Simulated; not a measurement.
# RbCu2Br3: a trial structure relaxed, part 4 of 4

Where does RbCu2Br3 go from the start given, structure listed in a database for this formula (Cmcm, No. 63)?

DFT PBE, scalar-relativistic, plane waves, PAW. Earlier steps stand in the parts before.

**6. Changing settings: symmetry.detect false, n_extra_bands 16**

Contents of input.yaml:

```yaml
crystal:
  lattice:
    - [5.164544476, -6.7249073173, 0.0]
    - [5.164544476, 6.7249073173, 0.0]
    - [0.0, 0.0, 5.2443570283]
  atoms:
    - { symbol: Rb, position: [0.2885040807, 0.7114959193, 0.75] }
    - { symbol: Rb, position: [0.7114959193, 0.2885040807, 0.25] }
    - { symbol: Cu, position: [0.1765356663, 0.1765356663, 0.0] }
    - { symbol: Cu, position: [0.1765356663, 0.1765356663, 0.5] }
    - { symbol: Cu, position: [0.8234643337, 0.8234643337, 0.5] }
    - { symbol: Cu, position: [0.8234643337, 0.8234643337, 0.0] }
    - { symbol: Br, position: [0.4143854525, 0.1632877943, 0.75] }
    - { symbol: Br, position: [0.8990502457, 0.1009497543, 0.75] }
    - { symbol: Br, position: [0.5856145475, 0.8367122057, 0.25] }
    - { symbol: Br, position: [0.8367122057, 0.5856145475, 0.75] }
    - { symbol: Br, position: [0.1009497543, 0.8990502457, 0.25] }
    - { symbol: Br, position: [0.1632877943, 0.4143854525, 0.25] }
  symmetry: { detect: false }
basis:
  ecutwfc: 420
kpoints:
  mp_grid: { grid: [4, 4, 6] }
hamiltonian:
  xc: pbe
scf:
  occupations: { method: gaussian, width: 0.02 }
  n_extra_bands: 16
output:
  forces: true
  eigenvalues: true
  stress: true
```

Launch:

```bash
dft run input.yaml --threads 1 --pin off --max-ram 2560MiB --backend cpu --events-out ev --progress --plain --runs-dir out
```

Log:

```text
Warning: RAYON_NUM_THREADS=1 ignored (pool sized by the plan → 1); use --threads N
scf.n_extra_bands = 16 over 68 filled bands (N_el = 136.0): the run solves 84 bands
Engine: dft, aarch64-unknown-linux-gnu
Pseudopotentials: kind: paw
Pseudopotential: Rb, paw, valence charge 9, recommended cutoff 420 eV (normal), Rb.paw
Pseudopotential: Cu, paw, valence charge 19, recommended cutoff 420 eV (normal), Cu.paw
Pseudopotential: Br, paw, valence charge 7, recommended cutoff 420 eV (normal), Br.paw
Functional definition: PBE
  parameter kappa = 0.804
  parameter beta = 0.06672455060314922
  exchange = pbe_x(kappa = kappa, mu = beta*pi^2/3)
  correlation = pbe_c(beta = beta)
Crystal: 12 atoms, lattice volume = 364.284 Å³
Basis set: ecut = 420 eV, 7147 PW (Γ), exchange–correlation on 120×120×72 points (8 copies of the dense FFT grid, shifted against one another)
Bands: 84, of which v1, the nominal top of the filled ones, is band 68 counted from 1 (67 counted from 0)
Symmetry: 1 space group operations
k-points: 52 of 96 (time reversal used)
Non-local potential: Rb, projectors of the file, l = 0: 3, l = 1: 2, l = 2: 2
Non-local potential: Cu, projectors of the file, l = 0: 3, l = 1: 2, l = 2: 3, l = 3: 1
Non-local potential: Br, projectors of the file, l = 0: 2, l = 1: 2, l = 2: 2
PAW form: soft (Blöchl's): semilocal exchange-correlation on the pseudo side does not see the compensation charge
PAW one-centre angular grid: Rb, 110 points (default); XC on 64 Gauss nodes
PAW one-centre angular grid: Cu, 590 points (default); XC on 64 Gauss nodes
PAW one-centre angular grid: Br, 110 points (default); XC on 64 Gauss nodes
Initial density: superposition of atomic densities (neutral atoms: chi_scale 0, normalization atom), corrected by the library's trained network
Initial wavefunctions: pseudopotential atomic-orbital guess
Functional: x = pbe(κ = 0.804, μ = 0.2195149727645171), c = pbe(β = 0.06672455060314922)
SCF iter   1: F=—  HF=-49743.831715 eV  |F-HF|=—  |Δ(HF+E_count)|=         —  Δρ=9.11e-4  dr2=4.35e-3  ethr=1.77e-3  ⟨swp⟩=7.9  Hψ=19842  notcnv=0  defer=116
preconditioner: auto → Resta (q_TF=auto, 2.315 Å⁻¹)  ε∞=4.9  [insulator: Δε(μ)=1.654 eV  Ē_g=9.842 eV  σ=0.020 eV  W_gap=1.00  n_scr=76 (ndim 8)  ℏωp=19.5 eV  f_vac=0.168  D(μ)=0.00/eV (n_scr^D=0)  ε∞_Penn≈4.9]
SCF iter   2: F=—  HF=-49743.839403 eV  |F-HF|=—  |Δ(HF+E_count)|=   7.69e-3  Δρ=5.07e-4  dr2=6.46e-4  ethr=3.20e-6  ⟨swp⟩=3.2  Hψ=10849  notcnv=0  defer=532
SCF iter   3: F=—  HF=-49743.839844 eV  |F-HF|=—  |Δ(HF+E_count)|=   4.41e-4  Δρ=2.91e-4  dr2=2.47e-4  ethr=4.75e-7  ⟨swp⟩=2.0  Hψ=5939  notcnv=0  defer=532
SCF iter   4: F=—  HF=-49743.840092 eV  |F-HF|=—  |Δ(HF+E_count)|=   2.48e-4  Δρ=3.50e-4  dr2=2.86e-4  ethr=1.82e-7  ⟨swp⟩=2.0  Hψ=7109  notcnv=0  defer=532
SCF iter   5: F=—  HF=-49743.840133 eV  |F-HF|=—  |Δ(HF+E_count)|=   4.07e-5  Δρ=4.26e-5  dr2=1.20e-5  ethr=1.82e-7  ⟨swp⟩=2.0  Hψ=5746  notcnv=0  defer=532
SCF iter   6: F=—  HF=-49743.839994 eV  |F-HF|=—  |Δ(HF+E_count)|=   1.39e-4  Δρ=2.32e-5  dr2=1.85e-6  ethr=8.83e-9  ⟨swp⟩=2.0  Hψ=6422  notcnv=0  defer=532
SCF iter   7: F=—  HF=-49743.839996 eV  |F-HF|=—  |Δ(HF+E_count)|=   2.43e-6  Δρ=4.97e-5  dr2=5.61e-6  ethr=1.36e-9  ⟨swp⟩=2.0  Hψ=7358  notcnv=0  defer=532  recentre
SCF iter   8: F=-49743.839995 eV  HF=-49743.839995 eV  |F-HF|=1.67e-8  |Δ(HF+E_count)|=   1.31e-6  Δρ=4.97e-6  dr2=7.65e-8  ethr=7.35e-11  ⟨swp⟩=12.0  Hψ=25030  notcnv=0
SCF 1 converged in 8 iterations: F = -49743.839995 eV  dr2 = 7.65e-8
SCF converged after 8 iterations
Free energy (F): -49743.839995 eV
Harris-Foulkes:  -49743.839995 eV  (|F-HF|=1.67e-8)
Internal energy: -49743.839995 eV  (E = F + TS)
E sigma→0 (E₀):  -49743.839995 eV
Fermi energy:    5.157890 eV
--- Per-component energies (eV) ---
  E_band       = -2505.907691
  E_kinetic    = 2386.823782
  E_local      = -33584.143671  (includes V_loc(G=0)·N_el)
  E_nonlocal   = 2387.418719
  E_hartree    = 14849.696577
  E_xc         = -2197.564890
  E_vxc        = -1345.805920  (∫ρ·V_xc dr)
  E_paw        = -25420.945910  (= ΣΔE_a)
  E_vpaw       = -2049.580225  (= ΣTr[D̂ρ^β])
  E_aug_tail   = 0.001101  (compensation charges beyond the density's cutoff)
  E_ewald      = -8165.125704
  E_smearing   = -0.000000  (= −TS)
  E_closure    = 0.000000  (closes the sum)
  Σ components = -49743.839995   (vs F -49743.839995, Δ=0.00e0)
--- Forces (eV/Å), atoms counted from 1 ---
  atom   1  Rb     0.00000025    -0.00100808    -0.00000038
  atom   2  Rb     0.00000006     0.00100799     0.00000030
  atom   3  Cu    -0.00263081    -0.00000000     0.00000057
  atom   4  Cu    -0.00265301     0.00000011    -0.00000060
  atom   5  Cu     0.00263378    -0.00000012     0.00000064
  atom   6  Cu     0.00264826    -0.00000004    -0.00000062
  atom   7  Br    -0.00073939    -0.00122424     0.00002725
  atom   8  Br    -0.00000047     0.00268965     0.00000414
  atom   9  Br     0.00074038     0.00122318     0.00001942
  atom  10  Br     0.00074051    -0.00122311    -0.00001943
  atom  11  Br    -0.00000033    -0.00268962    -0.00000412
  atom  12  Br    -0.00073957     0.00122424    -0.00002719
  max |Σ_I F_I| component: 3.44e-7 eV/Å
--- Stress (GPa, compression-positive) ---
       -0.009669       0.000000       0.000000
        0.000000      -0.000762      -0.000005
        0.000000      -0.000005      -0.003381
  P = ⅓ Tr σ = -0.0046 GPa (-0.046 kbar)
--- Band table (eV; the first three rows and the last of 52) ---
  k-point 0: bands = ["-106.4376", "-106.4375", "-106.4342", "-106.4342", "-63.9453", "-63.9453", "-63.9021", "-63.9021", "-63.8403", "-63.8403", "-63.8361", "-63.8361", "-63.8032", "-63.8030", "-63.7995", "-63.7992", "-22.2841", "-22.2836", "-10.9576", "-10.6082", "-10.4937", "-10.4732", "-10.4281", "-10.3772", "-6.3873", "-6.3788", "-6.3714", "-6.3671", "-6.3637", "-6.3400", "-1.0060", "-0.8250", "-0.0293", "0.3205", "0.4212", "0.6465", "0.6633", "0.6840", "0.8414", "1.0182", "1.1330", "1.1464", "1.1750", "1.1828", "1.3344", "1.4935", "1.7940", "1.8437", "2.3533", "2.5247", "3.0139", "3.3850", "3.4427", "3.4563", "3.5199", "3.5559", "3.5708", "3.6240", "3.6562", "3.7383", "3.7406", "3.7945", "3.9134", "3.9142", "4.1506", "4.1524", "4.2479", "4.3318", "5.9840", "7.5353", "7.9538", "8.4991", "8.5951", "8.9620", "9.0179", "9.0600", "9.5355", "9.5965", "10.0220", "10.2235", "10.8783", "10.9167", "11.0908", "11.2455"]
  k-point 1: bands = ["-106.4373", "-106.4373", "-106.4345", "-106.4344", "-63.9424", "-63.9424", "-63.9050", "-63.9050", "-63.8400", "-63.8400", "-63.8364", "-63.8363", "-63.8030", "-63.8027", "-63.7997", "-63.7995", "-22.2838", "-22.2834", "-10.9298", "-10.6189", "-10.4851", "-10.4706", "-10.4281", "-10.3964", "-6.3908", "-6.3821", "-6.3744", "-6.3696", "-6.3661", "-6.3468", "-0.9605", "-0.7626", "-0.2180", "0.1331", "0.5735", "0.6480", "0.6507", "0.6557", "0.9321", "0.9802", "0.9823", "1.1248", "1.1986", "1.2714", "1.3856", "1.5274", "1.7479", "1.7555", "2.4435", "2.5956", "3.0429", "3.3488", "3.3702", "3.4439", "3.4760", "3.4775", "3.5868", "3.5877", "3.5893", "3.6707", "3.8015", "3.8427", "3.9812", "4.0271", "4.1271", "4.1691", "4.1802", "4.2538", "6.3594", "7.6391", "7.8408", "8.4579", "8.7291", "8.7706", "9.1557", "9.2143", "9.5722", "9.7362", "10.1111", "10.3283", "10.7761", "11.0797", "11.1351", "11.2674"]
  k-point 2: bands = ["-106.4367", "-106.4367", "-106.4351", "-106.4350", "-63.9345", "-63.9345", "-63.9129", "-63.9129", "-63.8393", "-63.8392", "-63.8372", "-63.8371", "-63.8023", "-63.8021", "-63.8004", "-63.8002", "-22.2832", "-22.2829", "-10.8540", "-10.6643", "-10.4645", "-10.4641", "-10.4321", "-10.4315", "-6.3984", "-6.3924", "-6.3773", "-6.3738", "-6.3700", "-6.3615", "-0.8160", "-0.6289", "-0.4228", "-0.2234", "0.6207", "0.6472", "0.6505", "0.6599", "0.8021", "0.8389", "1.0948", "1.1260", "1.1323", "1.3630", "1.5495", "1.5856", "1.6081", "1.6622", "2.6819", "2.7833", "3.1094", "3.2522", "3.2782", "3.3013", "3.3408", "3.3487", "3.5103", "3.5391", "3.5801", "3.5916", "3.9199", "3.9538", "4.0514", "4.0531", "4.1254", "4.1401", "4.1650", "4.2142", "7.0832", "7.5854", "7.6568", "7.9326", "8.7111", "9.1072", "9.5766", "9.7578", "10.2179", "10.2469", "10.3318", "10.6814", "10.7858", "10.8795", "11.2933", "11.3292"]
  k-point 51: bands = ["-106.4360", "-106.4360", "-106.4358", "-106.4358", "-63.9238", "-63.9238", "-63.9236", "-63.9235", "-63.8384", "-63.8383", "-63.8381", "-63.8381", "-63.8014", "-63.8014", "-63.8011", "-63.8010", "-22.2828", "-22.2828", "-10.7355", "-10.7355", "-10.4742", "-10.4742", "-10.4448", "-10.4448", "-6.3969", "-6.3969", "-6.3731", "-6.3731", "-6.3704", "-6.3704", "-0.4147", "-0.4147", "-0.3687", "-0.3687", "0.3201", "0.3201", "0.4216", "0.4216", "0.8926", "0.8926", "1.1184", "1.1184", "1.1463", "1.1463", "1.6029", "1.6029", "1.6871", "1.6871", "3.0189", "3.0189", "3.0643", "3.0643", "3.2137", "3.2138", "3.2208", "3.2208", "3.5763", "3.5764", "3.5844", "3.5844", "3.8503", "3.8503", "3.9779", "3.9779", "4.1260", "4.1260", "4.2500", "4.2500", "7.8702", "7.8702", "8.4005", "8.4005", "9.2603", "9.2603", "9.9847", "9.9847", "10.2204", "10.2204", "10.3159", "10.3159", "10.6893", "10.6893", "10.8980", "10.8980"]
```

Run time: 2.9 min. Hardware: 1 thread of Arm Neoverse V1, shared host; peak memory 1.2 GiB.

| run | ending | energy change | pressure (GPa) | gap (eV) | force (eV/Å) | cycles | time |
| --- | --- | --- | --- | --- | --- | --- | --- |
| step 5 | converged | 0 | 0.0 | 1.65 | 0.00 | - | 2.4 min |
| variant | converged | 0.0 meV/atom | 0.0 | 1.65 | 0.00 | 8 | 2.9 min |

With the changed use of symmetry and band count the energy agrees within 0.5 meV/atom.

**7. Results**

What follows sums up all 4 parts. Changes of volume or cell count from the first structure of part 1.

Formation energies count from the elements, computed with the same settings in runs not shown here.

| quantity | value |
| --- | --- |
| cell (conventional) | a = 10.329 Å, b = 13.450 Å, c = 5.244 Å, α = 90.00°, β = 90.00°, γ = 90.00° |
| space group | Cmcm (No. 63) |
| volume | 30.36 Å³/atom |
| gap on the mesh | 1.65 eV |
| formation energy from the elements | -0.779 eV/atom |

In words: The space group stayed Cmcm, and from the first guess the volume went from 28.24 to 30.36 Å³/atom. With -0.78 eV/atom it lies under the elements, which doesn't yet make it stable against other compounds of them.

These are semilocal Kohn-Sham gaps, which aren't the measured quantity. Such gaps usually fall short of the measured ones.
